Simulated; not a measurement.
**AsH2 (doublet): wave-function methods side by side at distance As1–H3 = 2.431 Å, cc-pVDZ**

Aim: climb from Hartree-Fock through coupled cluster and multireference methods for AsH2 (doublet) at one geometry and basis, and see what each rung misses.

Computed with an electronic-structure code, Gaussian basis. Level: cc-pVDZ, core rule «outside noble gas», up to 14 orbitals frozen.

Plan: UHF; CCSD(T) on ROHF; CCSD(T) on UHF; BCCD(T) on ROHF; CISD as a restricted active space (open shells left free, so some higher excitations enter); CCSDT(Q) on ROHF; CCSDT(Q) on UHF; CASSCF and MRCISD+Q, 3 electrons in 3 orbitals; CASSCF and NEVPT2, 3 electrons in 3 orbitals; CASSCF and MRCISD+Q, 7 electrons in 6 orbitals; CASSCF and NEVPT4(SD), 7 electrons in 6 orbitals; CASSCF and NEVPT2, 7 electrons in 6 orbitals; Full CI.

17 further runs of the same task are left out: 13 that didn't finish, 4 set aside as unsound or not needed. Runs told in other sessions of the task aren't counted.

## (1) The geometry

The geometry derives from a PBE0/def2-TZVP stationary point (not a proven minimum). One bond is set to the value named and the two fragments are kept rigid. No spin-orbit coupling is included. The filled d shell of As may be among the frozen orbitals whatever the setting's name suggests.

3 atoms, charge 0, spin multiplicity 2.

Atoms are counted from 1 here; the program's logs count them from 0.

Bond lengths: As1–H2 1.526 Å.

Coordinates:

```
As    0.00000   -0.03643   -0.00843
H     0.00000    1.03617   -1.09433
H     0.00000    1.67191    1.72111
```

In the tables R marks a restricted open-shell determinant and U an unrestricted one; 'pair' is the active space of 3 electrons in 3 orbitals; 'valence' is the active space of 7 electrons in 6 orbitals; energies count from the table's Hartree-Fock row.

## (2) UHF

File in.yaml:

```yaml
crystal:
  periodic: [false, false, false]
  atoms:
    - {symbol: As, position_ang: [0.000000, -0.036433, -0.008432]}
    - {symbol: H, position_ang: [0.000000, 1.036172, -1.094327]}
    - {symbol: H, position_ang: [0.000000, 1.671912, 1.721111]}
basis:
  gaussian: {orbitals: cc-pVDZ}
magnetization: {spin_polarized: true, initial_magnetization: 1}
hamiltonian: {xc: hf}
output: {orbitals: {seedname: orbitals}}
```

Launch:

```sh
dft run in.yaml --threads 1 --pin off --events-out ev --progress --plain --max-ram 2393MiB
```

Standard output:

```text
Functional definition: HF
  name "HF"
  cite "Fock, Z. Phys. 61, 126 (1930) doi:10.1007/BF01340294"
  parent pbe
  exchange = exact_x
  correlation = 0
417 factors; integrals over basis functions are off by at most 1.0e-3 eV
mean field evaluation 1: about -60822.7944 eV, gradient 5.6e0 eV
mean field evaluation 2: about -60822.7976 eV, gradient 5.6e0 eV
mean field evaluation 4: about -60823.1860 eV, gradient 1.0e0 eV
mean field evaluation 8: about -60823.1473 eV, gradient 9.1e-2 eV
mean field evaluation 16: about -60823.6003 eV, gradient 4.6e0 eV
mean field evaluation 32: about -60823.6603 eV, gradient 1.1e-1 eV
mean field evaluation 64: about -60824.0133 eV, gradient 1.8e0 eV
mean field -60824.05966428 eV, -2235.2429646340 hartree, gradient 2.5e-5 eV, S^2 1.501287; 5 other end points of the search recorded, 0 dependent functions left out
reference -60824.05966428 eV, -2235.2429646340 hartree; 18, 17 occupied and 19, 20 virtual orbitals, 417 factors
Total energy: -60824.05966428 eV, -2235.2429646340 hartree
```

Run time: 0.66 s. Hardware: 1 thread of Arm Neoverse V2, shared host.

From the report: ⟨S²⟩ of the determinant 1.501 (pure doublet: 0.75). The determinant of HF (⟨S²⟩ 1.50) is far from a pure spin state, so its energy mixes those of several spin states; that is harmless only where they are near-degenerate.

## (3) CCSD(T) on ROHF

Edit in.yaml of step 2 so:

```diff
@@ -8,4 +8,4 @@
   gaussian: {orbitals: cc-pVDZ}
-magnetization: {spin_polarized: true, initial_magnetization: 1}
-hamiltonian: {xc: hf}
-output: {orbitals: {seedname: orbitals}}
+magnetization: {spin_polarized: false, initial_magnetization: 1}
+correlation: {method: ccsd_t, electrons: outside_noble_gas}
+output: {forces: true}
```

Launched as before.

Standard output, shortened:

```text
Functional definition: HF
  name "HF"
  cite "Fock, Z. Phys. 61, 126 (1930) doi:10.1007/BF01340294"
  parent pbe
[...]
417 factors; integrals over basis functions are off by at most 1.0e-3 eV
[...]
mean field -60823.05088065 eV, -2235.2058925192 hartree, gradient 2.4e-6 eV, S^2 0.750000; 2 other end points of the search recorded, 0 dependent functions left out
[...]
determinant -60823.05088065 eV, -2235.2058925192 hartree, with singles and doubles -60827.11475871 eV, -2235.3552372833 hartree
determinant -60821.87765934 eV, -2235.1627774313 hartree, with singles and doubles -60825.01040595 eV, -2235.2779037458 hartree
determinant -60821.53672283 eV, -2235.1502482458 hartree, with singles and doubles -60824.83093610 eV, -2235.2713083504 hartree
determinant -60822.86032298 eV, -2235.1988896542 hartree, with singles and doubles -60827.11033388 eV, -2235.3550746740 hartree
[...]
unrestricted determinant -60824.05966428 eV, -2235.2429646340 hartree, S^2 1.5013
14 core orbitals not correlated: weight in the atoms' cores, before any rotation towards them, 1.000 or more for the frozen orbitals, at most 0.000 for the correlated occupied ones
reference -60823.05088065 eV, -2235.2058925192 hartree; 4, 3 occupied and 19, 20 virtual orbitals, 417 factors
second order -2.95552128 eV of doubles, -0.06584121 eV of singles
cycle   1  -4.06575016 eV  change    3.7e-6 eV  update   3.0e-6
[...]
cycle   3  -4.06574582 eV  change    1.2e-6 eV  update   8.7e-7
perturbative correction -0.15355215 eV, -0.0056429375 hartree
[...]
Total energy: -60827.27017862 eV, -2235.3609488597 hartree
Atom 0 at     0.000000    -0.036433    -0.008432 Å, force     0.000000     1.115628     1.528353 eV/Å
Atom 1 at     0.000000     1.036172    -1.094327 Å, force    -0.000000     0.216319    -0.113875 eV/Å
Atom 2 at     0.000000     1.671912     1.721111 Å, force    -0.000000    -1.331948    -1.414478 eV/Å
Dipole moment:    -0.000000    -0.064981    -0.157202 e Å
```

It took 2.7 s on 1 thread of Arm Neoverse V2, shared host.

From the report: correlation -4.2193 eV; T1 0.045; largest double amplitude 0.29.

## (4) CCSD(T) on UHF

Edit in.yaml of step 3 so:

```diff
@@ -8,3 +8,3 @@
   gaussian: {orbitals: cc-pVDZ}
-magnetization: {spin_polarized: false, initial_magnetization: 1}
+magnetization: {spin_polarized: true, initial_magnetization: 1}
 correlation: {method: ccsd_t, electrons: outside_noble_gas}
```

Launched as before.

Standard output, shortened:

```text
Functional definition: HF
  name "HF"
  cite "Fock, Z. Phys. 61, 126 (1930) doi:10.1007/BF01340294"
  parent pbe
[...]
417 factors; integrals over basis functions are off by at most 1.0e-3 eV
[...]
mean field -60824.05966428 eV, -2235.2429646340 hartree, gradient 1.4e-6 eV, S^2 1.501286; 10 other end points of the search recorded, 0 dependent functions left out
determinant -60824.05966428 eV, -2235.2429646340 hartree, with singles and doubles -60827.08001858 eV, -2235.3539606073 hartree
determinant -60823.66073362 eV, -2235.2283042025 hartree, with singles and doubles -60826.91270655 eV, -2235.3478120035 hartree
determinant -60822.61128153 eV, -2235.1897375496 hartree, with singles and doubles -60825.37812605 eV, -2235.2914172103 hartree
determinant -60821.91307983 eV, -2235.1640791103 hartree, with singles and doubles -60825.00705485 eV, -2235.2777805953 hartree
[...]
14 core orbitals not correlated: weight in the atoms' cores, before any rotation towards them, 1.000 or more for the frozen orbitals, at most 0.000 for the correlated occupied ones
reference -60824.05966428 eV, -2235.2429646340 hartree; 4, 3 occupied and 19, 20 virtual orbitals, 417 factors
second order -2.16898122 eV of doubles, -0.00000000 eV of singles
cycle   1  -3.05026373 eV  change   -6.8e-7 eV  update   2.1e-6
cycle   2  -3.05026429 eV  change   -5.7e-7 eV  update   1.3e-6
perturbative correction -0.11814271 eV, -0.0043416644 hartree
[...]
Total energy: -60827.22807128 eV, -2235.3594014437 hartree
Atom 0 at     0.000000    -0.036433    -0.008432 Å, force    -0.000000     1.194388     1.604615 eV/Å
Atom 1 at     0.000000     1.036172    -1.094327 Å, force     0.000000     0.214812    -0.111216 eV/Å
Atom 2 at     0.000000     1.671912     1.721111 Å, force    -0.000000    -1.409201    -1.493399 eV/Å
Dipole moment:     0.000000    -0.068876    -0.161432 e Å
```

Wall time 3.6 s (1 thread of Arm Neoverse V2, shared host).

From the report: ⟨S²⟩ of the determinant 1.501 (pure doublet: 0.75); correlation -3.1684 eV; T1 0.076; largest double amplitude 0.26. The determinant of CCSD(T) (⟨S²⟩ 1.50) is far from a pure spin state, so its energy mixes those of several spin states; high orders of coupled cluster remove much of that, low ones don't.

## (5) BCCD(T) on ROHF

Edit in.yaml of step 4 so:

```diff
@@ -8,4 +8,3 @@
   gaussian: {orbitals: cc-pVDZ}
-magnetization: {spin_polarized: true, initial_magnetization: 1}
-correlation: {method: ccsd_t, electrons: outside_noble_gas}
-output: {forces: true}
+magnetization: {spin_polarized: false, initial_magnetization: 1}
+correlation: {method: bccd_t, electrons: outside_noble_gas}
```

The command is unchanged.

Standard output, shortened:

```text
Functional definition: HF
  name "HF"
  cite "Fock, Z. Phys. 61, 126 (1930) doi:10.1007/BF01340294"
  parent pbe
[...]
417 factors; integrals over basis functions are off by at most 1.0e-3 eV
[...]
mean field -60823.05088065 eV, -2235.2058925192 hartree, gradient 2.4e-6 eV, S^2 0.750000; 2 other end points of the search recorded, 0 dependent functions left out
[...]
determinant -60823.05088065 eV, -2235.2058925192 hartree, with singles and doubles -60827.11475871 eV, -2235.3552372833 hartree
determinant -60821.87765934 eV, -2235.1627774313 hartree, with singles and doubles -60825.01040595 eV, -2235.2779037458 hartree
determinant -60821.53672283 eV, -2235.1502482458 hartree, with singles and doubles -60824.83093610 eV, -2235.2713083504 hartree
determinant -60822.86032298 eV, -2235.1988896542 hartree, with singles and doubles -60827.11033388 eV, -2235.3550746740 hartree
determinant -60822.86032298 eV, -2235.1988896542 hartree, with singles and doubles -60827.11316698 eV, -2235.3551787884 hartree
determinant -60823.05088065 eV, -2235.2058925192 hartree, with singles and doubles -60827.11663448 eV, -2235.3553062165 hartree
unrestricted determinant -60824.05966428 eV, -2235.2429646340 hartree, S^2 1.5013
14 core orbitals not correlated: weight in the atoms' cores, before any rotation towards them, 1.000 or more for the frozen orbitals, at most 0.000 for the correlated occupied ones
reference -60823.05088065 eV, -2235.2058925192 hartree; 4, 3 occupied and 19, 20 virtual orbitals, 417 factors
second order -2.95552128 eV of doubles, -0.06584121 eV of singles
cycle   1  -4.07454886 eV  change   -8.8e-3 eV  update   2.4e-2
[...]
cycle  14  -4.07064937 eV  change    1.1e-6 eV  update   3.7e-6
perturbative correction -0.14084396 eV, -0.0051759200 hartree
Total energy: -60827.26237398 eV, -2235.3606620445 hartree
```

Run time: 2.3 s. Hardware: 1 thread of Arm Neoverse V2, shared host.

From the report: correlation -4.2115 eV; largest double amplitude 0.27.

## (6) CISD as a restricted active space (open shells left free, so some higher excitations enter)

Edit in.yaml of step 5 so:

```diff
@@ -9,2 +9,2 @@
 magnetization: {spin_polarized: false, initial_magnetization: 1}
-correlation: {method: bccd_t, electrons: outside_noble_gas}
+correlation: {active_space: {ras: {orbitals: [3, 1, 19], electrons: 7, max_holes: 2, max_particles: 2}, fixed_orbitals: true}}
```

The command is unchanged.

Standard output:

```text
Functional definition: HF
  name "HF"
  cite "Fock, Z. Phys. 61, 126 (1930) doi:10.1007/BF01340294"
  parent pbe
  exchange = exact_x
  correlation = 0
417 factors; integrals over basis functions are off by at most 1.0e-3 eV
mean field evaluation 1: about -60822.7682 eV, gradient 6.5e0 eV
mean field evaluation 2: about -60822.7713 eV, gradient 6.5e0 eV
mean field evaluation 4: about -60823.0472 eV, gradient 7.9e-1 eV
mean field evaluation 8: about -60823.0509 eV, gradient 3.7e-4 eV
mean field evaluation 16: about -60821.8776 eV, gradient 4.0e-2 eV
mean field -60823.05088065 eV, -2235.2058925192 hartree, gradient 2.4e-6 eV, S^2 0.750000; 1 other end points of the search recorded, 0 dependent functions left out
reference -60823.05088065 eV, -2235.2058925192 hartree; 18, 17 occupied and 19, 20 virtual orbitals, 417 factors
state -60826.83384376 eV, -2235.3449138493 hartree
Total energy: -60826.83384376 eV, -2235.3449138493 hartree
```

Run time: 0.66 s. Hardware: 1 thread of Arm Neoverse V2, shared host.

From the report: 4,989 determinants.

## (7) CCSDT(Q) on ROHF

Edit in.yaml of step 6 so:

```diff
@@ -9,2 +9,2 @@
 magnetization: {spin_polarized: false, initial_magnetization: 1}
-correlation: {active_space: {ras: {orbitals: [3, 1, 19], electrons: 7, max_holes: 2, max_particles: 2}, fixed_orbitals: true}}
+correlation: {method: ccsdt_q, electrons: outside_noble_gas}
```

Launched as before.

Standard output, shortened:

```text
Functional definition: HF
  name "HF"
  cite "Fock, Z. Phys. 61, 126 (1930) doi:10.1007/BF01340294"
  parent pbe
[...]
696 factors; integrals over basis functions are off by at most 1.5e-7 eV
[...]
mean field -60823.05090827 eV, -2235.2058935342 hartree, gradient 2.8e-6 eV, S^2 0.750000; 2 other end points of the search recorded, 0 dependent functions left out
[...]
determinant -60823.05090827 eV, -2235.2058935342 hartree, with singles and doubles -60827.11479675 eV, -2235.3552386812 hartree
determinant -60821.87770662 eV, -2235.1627791690 hartree, with singles and doubles -60825.01045637 eV, -2235.2779055988 hartree
determinant -60821.53677232 eV, -2235.1502500643 hartree, with singles and doubles -60824.83098849 eV, -2235.2713102758 hartree
determinant -60822.86035056 eV, -2235.1988906677 hartree, with singles and doubles -60827.11037076 eV, -2235.3550760291 hartree
determinant -60822.86035056 eV, -2235.1988906677 hartree, with singles and doubles -60827.11320681 eV, -2235.3551802523 hartree
determinant -60823.05090827 eV, -2235.2058935342 hartree, with singles and doubles -60827.11667350 eV, -2235.3553076504 hartree
unrestricted determinant -60824.05969708 eV, -2235.2429658391 hartree, S^2 1.5013
14 core orbitals not correlated: weight in the atoms' cores, before any rotation towards them, 1.000 or more for the frozen orbitals, at most 0.000 for the correlated occupied ones
reference -60823.05090827 eV, -2235.2058935342 hartree; 4, 3 occupied and 19, 20 virtual orbitals, 696 factors
second order -2.95557088 eV of doubles, -0.06584115 eV of singles
cycle   1  -3.61262795 eV  change   -5.9e-1 eV  update   9.9e-2
[...]
cycle  20  -4.24895450 eV  change   -6.7e-7 eV  update   6.6e-7
perturbative correction -0.00606639 eV, -0.0002229356 hartree
Total energy: -60827.30592915 eV, -2235.3622626676 hartree
```

Run time: 5.5 s. Hardware: 1 thread of Arm Neoverse V2, shared host.

From the report: correlation -4.2550 eV; T1 0.043; largest double amplitude 0.32.

## (8) CCSDT(Q) on UHF

Edit in.yaml of step 7 so:

```diff
@@ -8,3 +8,3 @@
   gaussian: {orbitals: cc-pVDZ}
-magnetization: {spin_polarized: false, initial_magnetization: 1}
+magnetization: {spin_polarized: true, initial_magnetization: 1}
 correlation: {method: ccsdt_q, electrons: outside_noble_gas}
```

Launched as before.

Standard output, shortened:

```text
Functional definition: HF
  name "HF"
  cite "Fock, Z. Phys. 61, 126 (1930) doi:10.1007/BF01340294"
  parent pbe
[...]
696 factors; integrals over basis functions are off by at most 1.5e-7 eV
[...]
mean field -60824.05969708 eV, -2235.2429658391 hartree, gradient 2.6e-6 eV, S^2 1.501287; 10 other end points of the search recorded, 0 dependent functions left out
determinant -60824.05969708 eV, -2235.2429658391 hartree, with singles and doubles -60827.08005537 eV, -2235.3539619592 hartree
determinant -60823.66077564 eV, -2235.2283057466 hartree, with singles and doubles -60826.91274937 eV, -2235.3478135769 hartree
determinant -60822.61133263 eV, -2235.1897394275 hartree, with singles and doubles -60825.37817554 eV, -2235.2914190288 hartree
determinant -60821.91312397 eV, -2235.1640807325 hartree, with singles and doubles -60825.00710606 eV, -2235.2777824772 hartree
[...]
determinant -60823.66077564 eV, -2235.2283057466 hartree, with singles and doubles -60827.01414990 eV, -2235.3515399777 hartree
determinant -60823.14749994 eV, -2235.2094432125 hartree, with singles and doubles -60827.11407852 eV, -2235.3552122869 hartree
determinant -60823.14749994 eV, -2235.2094432125 hartree, with singles and doubles -60827.11701588 eV, -2235.3553202328 hartree
14 core orbitals not correlated: weight in the atoms' cores, before any rotation towards them, 1.000 or more for the frozen orbitals, at most 0.000 for the correlated occupied ones
reference -60824.05969708 eV, -2235.2429658391 hartree; 4, 3 occupied and 19, 20 virtual orbitals, 696 factors
second order -2.16899665 eV of doubles, -0.00000000 eV of singles
cycle   1  -2.59642102 eV  change   -4.3e-1 eV  update   6.3e-2
[...]
cycle  28  -3.24036870 eV  change    1.6e-7 eV  update   1.3e-7
perturbative correction -0.00731757 eV, -0.0002689159 hartree
Total energy: -60827.30738335 eV, -2235.3623161083 hartree
```

It took 6.5 s on 1 thread of Arm Neoverse V2, shared host.

From the report: ⟨S²⟩ of the determinant 1.501 (pure doublet: 0.75); correlation -3.2477 eV; T1 0.098; largest double amplitude 0.34. The determinant of CCSDT(Q) (⟨S²⟩ 1.50) is far from a pure spin state, so its energy mixes those of several spin states; high orders of coupled cluster remove much of that, low ones don't.

## (9) CASSCF and MRCISD+Q, 3 electrons in 3 orbitals

Edit in.yaml of step 8 so:

```diff
@@ -8,3 +8,3 @@
   gaussian: {orbitals: cc-pVDZ}
-magnetization: {spin_polarized: true, initial_magnetization: 1}
-correlation: {method: ccsdt_q, electrons: outside_noble_gas}
+magnetization: {spin_polarized: false, initial_magnetization: 1}
+correlation: {method: fic_mrcisd_q, electrons: outside_noble_gas, active_space: {window: {electrons: 3, orbitals: 3}}}
```

Same command.

Standard output, shortened:

```text
Functional definition: HF
  name "HF"
  cite "Fock, Z. Phys. 61, 126 (1930) doi:10.1007/BF01340294"
  parent pbe
[...]
417 factors; integrals over basis functions are off by at most 1.0e-3 eV
[...]
mean field -60823.05088065 eV, -2235.2058925192 hartree, gradient 2.4e-6 eV, S^2 0.750000; 1 other end points of the search recorded, 0 dependent functions left out
reference -60823.05088065 eV, -2235.2058925192 hartree; 18, 17 occupied and 19, 20 virtual orbitals, 417 factors
state -60824.44172752 eV, -2235.2570051990 hartree
contracted CI cycle   1: correlation 0.00000000 eV, 0.0000000000 hartree, residual 1.16e1 eV
contracted CI cycle   2: correlation -2.64938769 eV, -0.0973632020 hartree, residual 1.63e0 eV
contracted CI cycle   3: correlation -2.71000341 eV, -0.0995907883 hartree, residual 4.14e-1 eV
contracted CI cycle   4: correlation -2.71394600 eV, -0.0997356759 hartree, residual 1.38e-1 eV
contracted CI cycle   5: correlation -2.71437255 eV, -0.0997513515 hartree, residual 4.44e-2 eV
contracted CI cycle   6: correlation -2.71442303 eV, -0.0997532064 hartree, residual 1.54e-2 eV
contracted CI cycle   7: correlation -2.71442909 eV, -0.0997534291 hartree, residual 5.82e-3 eV
contracted CI cycle   8: correlation -2.71443006 eV, -0.0997534647 hartree, residual 2.61e-3 eV
contracted CI cycle   9: correlation -2.71443023 eV, -0.0997534711 hartree, residual 9.17e-4 eV
state -60824.44172752 eV, -2235.2570051990 hartree; corrected -60827.33026996 eV, -2235.3631571757 hartree
Total energy: -60827.33026996 eV, -2235.3631571757 hartree
```

It took 0.87 s on 1 thread of Arm Neoverse V2, shared host.

From the report: 5 determinants; active occupations 1.74, 1.00, 0.26.

## (10) CASSCF and NEVPT2, 3 electrons in 3 orbitals

Edit in.yaml of step 9 so:

```diff
@@ -9,2 +9,2 @@
 magnetization: {spin_polarized: false, initial_magnetization: 1}
-correlation: {method: fic_mrcisd_q, electrons: outside_noble_gas, active_space: {window: {electrons: 3, orbitals: 3}}}
+correlation: {method: sc_nevpt2, electrons: outside_noble_gas, active_space: {window: {electrons: 3, orbitals: 3}}}
```

Same command.

Standard output:

```text
Functional definition: HF
  name "HF"
  cite "Fock, Z. Phys. 61, 126 (1930) doi:10.1007/BF01340294"
  parent pbe
  exchange = exact_x
  correlation = 0
417 factors; integrals over basis functions are off by at most 1.0e-3 eV
mean field evaluation 1: about -60822.7682 eV, gradient 6.5e0 eV
mean field evaluation 2: about -60822.7713 eV, gradient 6.5e0 eV
mean field evaluation 4: about -60823.0472 eV, gradient 7.9e-1 eV
mean field evaluation 8: about -60823.0509 eV, gradient 3.7e-4 eV
mean field evaluation 16: about -60821.8776 eV, gradient 4.0e-2 eV
mean field -60823.05088065 eV, -2235.2058925192 hartree, gradient 2.4e-6 eV, S^2 0.750000; 1 other end points of the search recorded, 0 dependent functions left out
reference -60823.05088065 eV, -2235.2058925192 hartree; 18, 17 occupied and 19, 20 virtual orbitals, 417 factors
state -60824.44172752 eV, -2235.2570051990 hartree
state -60824.44172752 eV, -2235.2570051990 hartree; corrected -60826.71755244 eV, -2235.3406402223 hartree
Total energy: -60826.71755244 eV, -2235.3406402223 hartree
```

Run time: 0.72 s. Hardware: 1 thread of Arm Neoverse V2, shared host.

From the report: 5 determinants; active occupations 1.74, 1.00, 0.26.

(Part 1 of 2 ends here.)
